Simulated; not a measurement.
# Br: energy over two strains, part 2 of 2

How does the energy of Br (I4/mmm, No. 139; 1 atom in the cell) change over two coordinates at once? A grid of runs gives the map.

DFT PBE+D3(BJ), scalar-relativistic, plane waves, PAW. Earlier steps stand in the parts before.

**6. The grid**

The energy is mapped over two homogeneous strains (x along [1 0 0], y along [0 1 0], z along [0 0 1] of the conventional cell).

- equal engineering shear yz, xz and xy: 7 values from −4.00 to 4.00 %
- equal normal strain along x, y and z: 7 values from −5.00 to 5.00 %

Nothing else is relaxed (symmetry fixes all fractional coordinates). Energies count from the relaxed crystal. Points are written as (first, second).

Of the runs on the grid, 8 are shown in the steps below; the others differ only in the two coordinates.

**7. Point (−4.00 %, 5.00 %)**

The input, input.yaml:

```yaml
crystal:
  lattice:
    - [-1.5922299492, 1.4501013981, 3.7308744681]
    - [1.4501013981, -1.5922299492, 3.7308744681]
    - [1.5353639428, 1.5353639428, -3.7877404745]
  atoms:
    - { symbol: Br, position: [0.0, 0.0, 0.0] }
basis:
  ecutwfc: 420
kpoints:
  mp_grid: { grid: [22, 22, 22] }
hamiltonian:
  xc: pbe
  dispersion: d3bj
scf:
  occupations: { method: gaussian, width: 0.15 }
output:
  forces: true
  stress: true
  eigenvalues: true
  write_density: true
  write_potential: true
  elf: true
  volumetric_format: npy
```

The run is started by

```sh
$ dft run input.yaml --threads 1 --pin off --max-ram 2048MiB --backend cpu --events-out ev --progress --plain --runs-dir out
```

The log of the run (excerpt; [...] marks lines left out):

```text
Warning: RAYON_NUM_THREADS=1 ignored (pool sized by the plan → 1); use --threads N
[...]
Pseudopotentials: kind: paw
Pseudopotential: Br, paw, valence charge 7, recommended cutoff 420 eV (normal), Br.paw
Functional definition: PBE
[...]
Crystal: 1 atoms, lattice volume = 33.217 Å³
Basis set: ecut = 420 eV, 623 PW (Γ), exchange–correlation on 60×60×60 points (8 copies of the dense FFT grid, shifted against one another)
Bands: 8, of which v1, the nominal top of the filled ones, is band 4 counted from 1 (3 counted from 0)
Symmetry: 4 space group operations
Space group: C2/m (ITA 12), of the structure as read, at distance tolerance 3.2e-5 Å
k-points: 2796 of 10648
[...]
SCF iter   1: F=—  HF=-2783.173224 eV  |F-HF|=—  |Δ(HF+E_count)|=         —  Δρ=9.26e-4  dr2=1.87e-4  ethr=1.77e-3  ⟨swp⟩=7.5  Hψ=196394  notcnv=0
[...]
SCF iter   6: F=-2783.173268 eV  HF=-2783.173268 eV  |F-HF|=9.08e-9  |Δ(HF+E_count)|=   3.18e-8  Δρ=7.00e-6  dr2=1.49e-8  ethr=3.55e-10  ⟨swp⟩=8.0  Hψ=143010  notcnv=0
[...]
SCF converged after 6 iterations
Free energy (F): -2783.173268 eV
[...]
E sigma→0 (E₀):  -2783.169875 eV
Entropy (-TS):   -0.006786 eV (-6.786 meV/atom)
Fermi energy:    1.997206 eV
[...]
--- Forces (eV/Å), atoms counted from 1 ---
  atom   1  Br     0.00000000     0.00000000    -0.00000000
[...]
--- Stress (GPa, compression-positive) ---
       -5.332899       0.297459       0.178321
        0.297459      -5.332899       0.178321
        0.178321       0.178321      -0.453396
  P = ⅓ Tr σ = -3.7064 GPa (-37.064 kbar)
--- Band table (eV; the first three rows and the last of 2796) ---
  k-point 0: bands = ["-13.3532", "0.2202", "2.6681", "2.7922", "7.7137", "12.1051", "12.1090", "17.5473"]
[...]
```

It took 30 s on 1 thread of Intel Xeon 6975P-C (Granite Rapids), shared host; peak memory 1.1 GiB.

The maps below are laid out on this run's own conventional cell (a, b, c = 4.143, 4.303, 4.169 Å).

Density in a lattice plane of the grid's cell (edges 4.14 and 4.30 Å, at 0.000 of the third edge), which holds Br.

Values in e/Å³, 12 rows by 12 columns:
```
0.62 0.96 0.92 0.41 0.14 0.07 0.05 0.07 0.14 0.41 0.92 0.96
0.97 0.89 0.57 0.27 0.15 0.13 0.13 0.13 0.15 0.27 0.57 0.89
0.43 0.37 0.26 0.21 0.26 0.37 0.43 0.37 0.26 0.21 0.26 0.37
0.13 0.13 0.15 0.27 0.57 0.89 0.97 0.89 0.57 0.27 0.15 0.13
0.05 0.07 0.14 0.41 0.92 0.96 0.62 0.96 0.92 0.41 0.14 0.07
0.04 0.05 0.15 0.49 1.01 0.60 0.09 0.60 1.01 0.49 0.15 0.05
0.05 0.07 0.14 0.41 0.92 0.96 0.62 0.96 0.92 0.41 0.14 0.07
0.13 0.13 0.15 0.27 0.57 0.89 0.97 0.89 0.57 0.27 0.15 0.13
0.43 0.37 0.26 0.21 0.26 0.37 0.43 0.37 0.26 0.21 0.26 0.37
0.97 0.89 0.57 0.27 0.15 0.13 0.13 0.13 0.15 0.27 0.57 0.89
0.62 0.96 0.92 0.41 0.14 0.07 0.05 0.07 0.14 0.41 0.92 0.96
0.09 0.60 1.01 0.49 0.15 0.05 0.04 0.05 0.15 0.49 1.01 0.60
```
Columns run along the first of these edges and rows up along the second, over one cell in 12 and 12 even steps from the bottom left corner. Atoms in the plane (fractional): Br at (0.00, 0.00), Br at (0.50, 0.50).

ELF in the same plane.

Ten even steps from '0' (0.02) to '9' (0.81):
```
001599974100000147999510
125899853100000135899852
789998642122222124689998
999986433345554333468999
888654345688888654345688
554333468999999986433345
222124689998789998642122
000135899852125899853100
000147999510001599974100
000247998400000489974200
000147999510001599974100
000135899852125899853100
222124689998789998642122
554333468999999986433345
888654345688888654345688
999986433345554333468999
789998642122222124689998
125899853100000135899852
001599974100000147999510
000489974200000247998400
```
Columns run along the first of these edges and rows up along the second, over one cell in 24 and 20 even steps from the bottom left corner. Atoms in the plane (fractional): Br at (0.00, 0.00), Br at (0.50, 0.50).

Both are smooth fields of the valence electrons: close to the nuclei they are not physical.

The highest ELF values outside the cores: 0.94 beside Br, off the lines to its neighbours, 0.9 Å from Br.

That is 63 meV/atom from the zero.

**8. Point (1.33 %, −1.67 %)**

The input, input.yaml:

```yaml
crystal:
  lattice:
    - [-1.3648257594, 1.4120835026, 3.493875109]
    - [1.4120835026, -1.3648257594, 3.493875109]
    - [1.3837337065, 1.3837337065, -3.4749671618]
  atoms:
    - { symbol: Br, position: [0.0, 0.0, 0.0] }
basis:
  ecutwfc: 420
kpoints:
  mp_grid: { grid: [22, 22, 22] }
hamiltonian:
  xc: pbe
  dispersion: d3bj
scf:
  occupations: { method: gaussian, width: 0.15 }
output:
  forces: true
  stress: true
  eigenvalues: true
```

The run is started by

```sh
$ dft run input.yaml --threads 1 --pin off --max-ram 2048MiB --backend cpu --events-out ev --progress --plain --runs-dir out
```

The log of the run (excerpt; [...] marks lines left out):

```text
[...]
SCF converged after 6 iterations
Free energy (F): -2783.227315 eV
[...]
E sigma→0 (E₀):  -2783.224693 eV
Entropy (-TS):   -0.005245 eV (-5.245 meV/atom)
Fermi energy:    4.487830 eV
[...]
--- Forces (eV/Å), atoms counted from 1 ---
  atom   1  Br     0.00000000     0.00000000    -0.00000000
[...]
--- Stress (GPa, compression-positive) ---
        2.966232      -0.012119      -0.053480
       -0.012119       2.966232      -0.053480
       -0.053480      -0.053480       0.342862
  P = ⅓ Tr σ = 2.0918 GPa (20.918 kbar)
--- Band table (eV; the first three rows and the last of 2796) ---
  k-point 0: bands = ["-12.2467", "1.9676", "5.4617", "5.5219", "9.7933", "14.2155", "14.9459", "20.4900"]
[...]
```

It took 16 s on 1 thread of Intel Xeon 6975P-C (Granite Rapids), shared host; peak memory 0.97 GiB.

On the map this point reads 9 meV/atom.

**9. Grid point (−4.00 %, −1.67 %)**

Changes to input.yaml since step 8:

```diff
@@ -2,5 +2,5 @@
   lattice:
-    - [-1.3648257594, 1.4120835026, 3.493875109]
-    - [1.4120835026, -1.3648257594, 3.493875109]
-    - [1.3837337065, 1.3837337065, -3.4749671618]
+    - [-1.4974058834, 1.3552773323, 3.493875109]
+    - [1.3552773323, -1.4974058834, 3.493875109]
+    - [1.4405398769, 1.4405398769, -3.5507411155]
   atoms:
```

The run is started by

```sh
$ dft run input.yaml --threads 1 --pin off --max-ram 2048MiB --backend cpu --events-out ev --progress --plain --runs-dir out
```

The log of the run (excerpt; [...] marks lines left out):

```text
Warning: RAYON_NUM_THREADS=1 ignored (pool sized by the plan → 1); use --threads N
[...]
[... 3 set-up lines as earlier in the session ...]
[...]
Crystal: 1 atoms, lattice volume = 27.276 Å³
Basis set: ecut = 420 eV, 545 PW (Γ), FFT grids on a1+a3, a2+a3, −a1−a2−a3, exchange–correlation on 40×40×54 points (8 copies of the dense FFT grid, shifted against one another)
Bands: 8, of which v1, the nominal top of the filled ones, is band 4 counted from 1 (3 counted from 0)
[... 1 set-up line as earlier in the session ...]
Space group: C2/m (ITA 12), of the structure as read, at distance tolerance 3.0e-5 Å
k-points: 2796 of 10648
[...]
SCF iter   1: F=—  HF=-2783.225548 eV  |F-HF|=—  |Δ(HF+E_count)|=         —  Δρ=9.09e-4  dr2=1.21e-4  ethr=1.77e-3  ⟨swp⟩=7.0  Hψ=196749  notcnv=0
[...]
SCF iter   6: F=-2783.225534 eV  HF=-2783.225534 eV  |F-HF|=1.68e-8  |Δ(HF+E_count)|=   2.93e-8  Δρ=1.04e-5  dr2=3.07e-8  ethr=1.41e-9  ⟨swp⟩=4.9  Hψ=98936  notcnv=0
[...]
SCF converged after 6 iterations
Free energy (F): -2783.225534 eV
[...]
E sigma→0 (E₀):  -2783.222959 eV
Entropy (-TS):   -0.005149 eV (-5.149 meV/atom)
Fermi energy:    4.491488 eV
[...]
--- Forces (eV/Å), atoms counted from 1 ---
  atom   1  Br     0.00000000     0.00000000     0.00000000
[...]
--- Stress (GPa, compression-positive) ---
        2.908577       0.082736       0.192595
        0.082736       2.908577       0.192595
        0.192594       0.192594       0.466290
  P = ⅓ Tr σ = 2.0945 GPa (20.945 kbar)
--- Band table (eV; the first three rows and the last of 2796) ---
  k-point 0: bands = ["-12.2347", "1.9924", "5.4134", "5.5904", "9.8157", "14.2294", "14.9308", "20.5054"]
[...]
```

It took 17 s on 1 thread of Intel Xeon 6975P-C (Granite Rapids), shared host; peak memory 0.97 GiB.

That is 11 meV/atom from the zero.

**10. Grid point (1.33 %, −5.00 %)**

Changes to input.yaml since step 9:

```diff
@@ -2,5 +2,5 @@
   lattice:
-    - [-1.4974058834, 1.3552773323, 3.493875109]
-    - [1.3552773323, -1.4974058834, 3.493875109]
-    - [1.4405398769, 1.4405398769, -3.5507411155]
+    - [-1.317484809, 1.3647425522, 3.3755530901]
+    - [1.3647425522, -1.317484809, 3.3755530901]
+    - [1.3363927561, 1.3363927561, -3.356645143]
   atoms:
```

The run is started by

```sh
$ dft run input.yaml --threads 1 --pin off --max-ram 2048MiB --backend cpu --events-out ev --progress --plain --runs-dir out
```

The log of the run (excerpt; [...] marks lines left out):

```text
[...]
SCF converged after 6 iterations
Free energy (F): -2783.145166 eV
[...]
E sigma→0 (E₀):  -2783.142960 eV
Entropy (-TS):   -0.004412 eV (-4.412 meV/atom)
Fermi energy:    6.010133 eV
[...]
--- Forces (eV/Å), atoms counted from 1 ---
  atom   1  Br     0.00000000     0.00000000     0.00000000
[...]
--- Stress (GPa, compression-positive) ---
       11.802420       0.088799      -0.042969
        0.088799      11.802420      -0.042969
       -0.042969      -0.042969       1.300761
  P = ⅓ Tr σ = 8.3019 GPa (83.019 kbar)
--- Band table (eV; the first three rows and the last of 2796) ---
  k-point 0: bands = ["-11.6217", "3.0408", "7.1589", "7.2307", "10.9974", "15.4980", "16.7896", "22.2396"]
[...]
```

Run time: 16 s. Hardware: 1 thread of Intel Xeon 6975P-C (Granite Rapids), shared host; peak memory 0.91 GiB.

That is 91 meV/atom from the zero.

**11. Grid point (−4.00 %, −5.00 %)**

Changes to input.yaml since step 10:

```diff
@@ -2,5 +2,5 @@
   lattice:
-    - [-1.317484809, 1.3647425522, 3.3755530901]
-    - [1.3647425522, -1.317484809, 3.3755530901]
-    - [1.3363927561, 1.3363927561, -3.356645143]
+    - [-1.450064933, 1.3079363818, 3.3755530901]
+    - [1.3079363818, -1.450064933, 3.3755530901]
+    - [1.3931989265, 1.3931989265, -3.4324190966]
   atoms:
```

The run is started by

```sh
$ dft run input.yaml --threads 1 --pin off --max-ram 2048MiB --backend cpu --events-out ev --progress --plain --runs-dir out
```

The log of the run (excerpt; [...] marks lines left out):

```text
Warning: RAYON_NUM_THREADS=1 ignored (pool sized by the plan → 1); use --threads N
[...]
[... 3 set-up lines as earlier in the session ...]
[...]
Crystal: 1 atoms, lattice volume = 24.595 Å³
Basis set: ecut = 420 eV, 491 PW (Γ), FFT grids on a1+a3, a2+a3, −a1−a2−a3, exchange–correlation on 40×40×54 points (8 copies of the dense FFT grid, shifted against one another)
Bands: 8, of which v1, the nominal top of the filled ones, is band 4 counted from 1 (3 counted from 0)
[... 1 set-up line as earlier in the session ...]
Space group: C2/m (ITA 12), of the structure as read, at distance tolerance 2.9e-5 Å
k-points: 2796 of 10648
[...]
SCF iter   1: F=—  HF=-2783.143113 eV  |F-HF|=—  |Δ(HF+E_count)|=         —  Δρ=9.88e-4  dr2=1.56e-4  ethr=1.77e-3  ⟨swp⟩=7.0  Hψ=196398  notcnv=0
[...]
SCF iter   6: F=-2783.143227 eV  HF=-2783.143227 eV  |F-HF|=5.31e-8  |Δ(HF+E_count)|=   9.53e-8  Δρ=1.91e-5  dr2=9.42e-8  ethr=1.43e-9  ⟨swp⟩=5.3  Hψ=100590  notcnv=0
[...]
SCF converged after 6 iterations
Free energy (F): -2783.143227 eV
[...]
E sigma→0 (E₀):  -2783.141032 eV
Entropy (-TS):   -0.004390 eV (-4.390 meV/atom)
Fermi energy:    6.013459 eV
[...]
--- Forces (eV/Å), atoms counted from 1 ---
  atom   1  Br     0.00000000     0.00000000     0.00000000
[...]
--- Stress (GPa, compression-positive) ---
       11.717268      -0.193247       0.188255
       -0.193247      11.717268       0.188255
        0.188254       0.188254       1.506814
  P = ⅓ Tr σ = 8.3138 GPa (83.138 kbar)
--- Band table (eV; the first three rows and the last of 2796) ---
  k-point 0: bands = ["-11.6078", "3.0706", "7.1016", "7.3120", "11.0242", "15.5140", "16.7675", "22.2687"]
[...]
```

It took 16 s on 1 thread of Intel Xeon 6975P-C (Granite Rapids), shared host; peak memory 0.92 GiB.

That is 93 meV/atom from the zero.

**12. The run at (4.00 %, 3.33 %)**

Changes to input.yaml since step 11:

```diff
@@ -2,5 +2,5 @@
   lattice:
-    - [-1.450064933, 1.3079363818, 3.3755530901]
-    - [1.3079363818, -1.450064933, 3.3755530901]
-    - [1.3931989265, 1.3931989265, -3.4324190966]
+    - [-1.3694938339, 1.511622385, 3.6715357979]
+    - [1.511622385, -1.3694938339, 3.6715357979]
+    - [1.4263598404, 1.4263598404, -3.6146697915]
   atoms:
```

The run is started by

```sh
$ dft run input.yaml --threads 1 --pin off --max-ram 2048MiB --backend cpu --events-out ev --progress --plain --runs-dir out
```

The log of the run (excerpt; [...] marks lines left out):

```text
[...]
SCF converged after 6 iterations
Free energy (F): -2783.205439 eV
[...]
E sigma→0 (E₀):  -2783.202275 eV
Entropy (-TS):   -0.006329 eV (-6.329 meV/atom)
Fermi energy:    2.559904 eV
[...]
--- Forces (eV/Å), atoms counted from 1 ---
  atom   1  Br     0.00000000     0.00000000     0.00000000
[...]
--- Stress (GPa, compression-positive) ---
       -4.083434      -0.254911      -0.170635
       -0.254911      -4.083434      -0.170635
       -0.170634      -0.170634      -0.330029
  P = ⅓ Tr σ = -2.8323 GPa (-28.323 kbar)
--- Band table (eV; the first three rows and the last of 2796) ---
  k-point 0: bands = ["-13.0896", "0.6201", "3.2837", "3.4239", "8.2020", "12.5924", "12.7252", "18.2170"]
[...]
```

It took 19 s on 1 thread of Intel Xeon 6975P-C (Granite Rapids), shared host; peak memory 1.1 GiB.

That is 31 meV/atom from the zero.

**13. The run at (1.33 %, 0.00 %)**

Changes to input.yaml since step 12:

```diff
@@ -2,5 +2,5 @@
   lattice:
-    - [-1.3694938339, 1.511622385, 3.6715357979]
-    - [1.511622385, -1.3694938339, 3.6715357979]
-    - [1.4263598404, 1.4263598404, -3.6146697915]
+    - [-1.3885673171, 1.4358250604, 3.5532137791]
+    - [1.4358250604, -1.3885673171, 3.5532137791]
+    - [1.4074752642, 1.4074752642, -3.5343058319]
   atoms:
```

The run is started by

```sh
$ dft run input.yaml --threads 1 --pin off --max-ram 2048MiB --backend cpu --events-out ev --progress --plain --runs-dir out
```

The log of the run (excerpt; [...] marks lines left out):

```text
[...]
SCF converged after 7 iterations
Free energy (F): -2783.236004 eV
[...]
E sigma→0 (E₀):  -2783.233179 eV
Entropy (-TS):   -0.005649 eV (-5.649 meV/atom)
Fermi energy:    3.798991 eV
[...]
--- Forces (eV/Å), atoms counted from 1 ---
  atom   1  Br     0.00000000     0.00000000     0.00000000
[...]
--- Stress (GPa, compression-positive) ---
       -0.045110      -0.044120      -0.056100
       -0.044120      -0.045110      -0.056100
       -0.056100      -0.056100       0.027505
  P = ⅓ Tr σ = -0.0209 GPa (-0.209 kbar)
--- Band table (eV; the first three rows and the last of 2796) ---
  k-point 0: bands = ["-12.5422", "1.4814", "4.6968", "4.7520", "9.2311", "13.6335", "14.1392", "19.6882"]
[...]
```

Run time: 17 s. Hardware: 1 thread of Intel Xeon 6975P-C (Granite Rapids), shared host; peak memory 1 GiB.

That is 0 meV/atom from the zero.

**14. The run at (−4.00 %, −3.33 %)**

Changes to input.yaml since step 13:

```diff
@@ -2,5 +2,5 @@
   lattice:
-    - [-1.3885673171, 1.4358250604, 3.5532137791]
-    - [1.4358250604, -1.3885673171, 3.5532137791]
-    - [1.4074752642, 1.4074752642, -3.5343058319]
+    - [-1.4738064907, 1.3316779396, 3.4348917603]
+    - [1.3316779396, -1.4738064907, 3.4348917603]
+    - [1.4169404842, 1.4169404842, -3.4917577667]
   atoms:
```

The run is started by

```sh
$ dft run input.yaml --threads 1 --pin off --max-ram 2048MiB --backend cpu --events-out ev --progress --plain --runs-dir out
```

The log of the run (excerpt; [...] marks lines left out):

```text
Warning: RAYON_NUM_THREADS=1 ignored (pool sized by the plan → 1); use --threads N
[...]
[... 3 set-up lines as earlier in the session ...]
[...]
Crystal: 1 atoms, lattice volume = 25.916 Å³
Basis set: ecut = 420 eV, 525 PW (Γ), FFT grids on a1+a3, a2+a3, −a1−a2−a3, exchange–correlation on 40×40×54 points (8 copies of the dense FFT grid, shifted against one another)
Bands: 8, of which v1, the nominal top of the filled ones, is band 4 counted from 1 (3 counted from 0)
[... 2 set-up lines as earlier in the session ...]
k-points: 2796 of 10648
[...]
SCF iter   1: F=—  HF=-2783.196668 eV  |F-HF|=—  |Δ(HF+E_count)|=         —  Δρ=8.96e-4  dr2=1.06e-4  ethr=1.77e-3  ⟨swp⟩=7.0  Hψ=196678  notcnv=0
[...]
SCF iter   7: F=-2783.196723 eV  HF=-2783.196723 eV  |F-HF|=8.05e-9  |Δ(HF+E_count)|=   8.64e-8  Δρ=7.28e-6  dr2=1.37e-8  ethr=1.43e-9  ⟨swp⟩=6.4  Hψ=99305  notcnv=0
[...]
SCF converged after 7 iterations
Free energy (F): -2783.196723 eV
[...]
E sigma→0 (E₀):  -2783.194335 eV
Entropy (-TS):   -0.004775 eV (-4.775 meV/atom)
Fermi energy:    5.224306 eV
[...]
--- Forces (eV/Å), atoms counted from 1 ---
  atom   1  Br     0.00000000     0.00000000    -0.00000000
[...]
--- Stress (GPa, compression-positive) ---
        6.762844      -0.034384       0.191514
       -0.034384       6.762844       0.191514
        0.191514       0.191514       0.916813
  P = ⅓ Tr σ = 4.8142 GPa (48.142 kbar)
--- Band table (eV; the first three rows and the last of 2796) ---
  k-point 0: bands = ["-11.9282", "2.5120", "6.2251", "6.4181", "10.4040", "14.8482", "15.8053", "21.3576"]
[...]
```

Wall time 18 s (1 thread of Intel Xeon 6975P-C (Granite Rapids), shared host); peak memory 0.94 GiB.

On the map this point reads 39 meV/atom.

**15. All points together**

49 points were computed. Energies in meV/atom, from the relaxed crystal:

```
equal normal strain along x, y and z (%) ↓, equal engineering shear yz, xz and xy (%) →  −4.00  −2.67  −1.33  0.00  1.33  2.67  4.00
                                                                                   5.00     63     62     61    61    61    62    63
                                                                                   3.33     31     30     29    29    29    30    31
                                                                                   1.67     10      9      8     8     8     9    10
                                                                                   0.00      2      1      0     0     0     1     2
                                                                                  −1.67     11     10      9     9     9     9    10
                                                                                  −3.33     39     38     38    37    38    38    39
                                                                                  −5.00     93     92     91    91    91    92    92
```

The pressure (GPa) at each point:

```tsv
equal normal strain along x, y and z (%) ↓, equal engineering shear yz, xz and xy (%) →	−4.00	−2.67	−1.33	0.00	1.33	2.67	4.00
5.00	−3.7	−3.7	−3.7	−3.7	−3.7	−3.7	−3.7
3.33	−2.8	−2.8	−2.8	−2.8	−2.8	−2.8	−2.8
1.67	−1.6	−1.6	−1.6	−1.6	−1.6	−1.6	−1.6
0.00	0.0	0.0	0.0	0.0	0.0	0.0	0.0
−1.67	2.1	2.1	2.1	2.1	2.1	2.1	2.1
−3.33	4.8	4.8	4.8	4.8	4.8	4.8	4.8
−5.00	8.3	8.3	8.3	8.3	8.3	8.3	8.3
```

**16. Results**

The summary covers parts 1 to 2. Changes of volume or cell count from the first structure of part 1.

| quantity | value |
| --- | --- |
| relaxed cell (conventional) | a = 2.843 Å, b = 2.843 Å, c = 7.106 Å, α = 90.00°, β = 90.00°, γ = 90.00° |
| space group (0.01 Å) | I4/mmm (No. 139) |
| volume | 28.73 Å³/atom |
| lowest point | (0.00 %, 0.00 %), 0 meV/atom |
| highest computed point | (−4.00 %, −5.00 %), 93 meV/atom above the lowest |
| pressure (GPa) | −3.7 at (4.00 %, 5.00 %) to 8.3 at (−4.00 %, −5.00 %); 0.0 at the lowest point |
| time for all points | 15 min on 1 thread, shared host |
| step 5, run with mp_grid.grid [18, 18, 18], mixing.algorithm anderson, mixing.beta 0.9, lower_state_search light (against step 4) | +3.3 meV/atom |

In words: Relaxation lowered the volume by 0.9 %. The lowest computed point is at (0.00 %, 0.00 %), which is the relaxed crystal itself. The highest computed point, (−4.00 %, −5.00 %), lies 93 meV/atom above the lowest. The runs have no spin polarisation; a magnetic state may lie lower. Spin polarisation is off in the runs that give these values; a magnetic solution could lie lower.
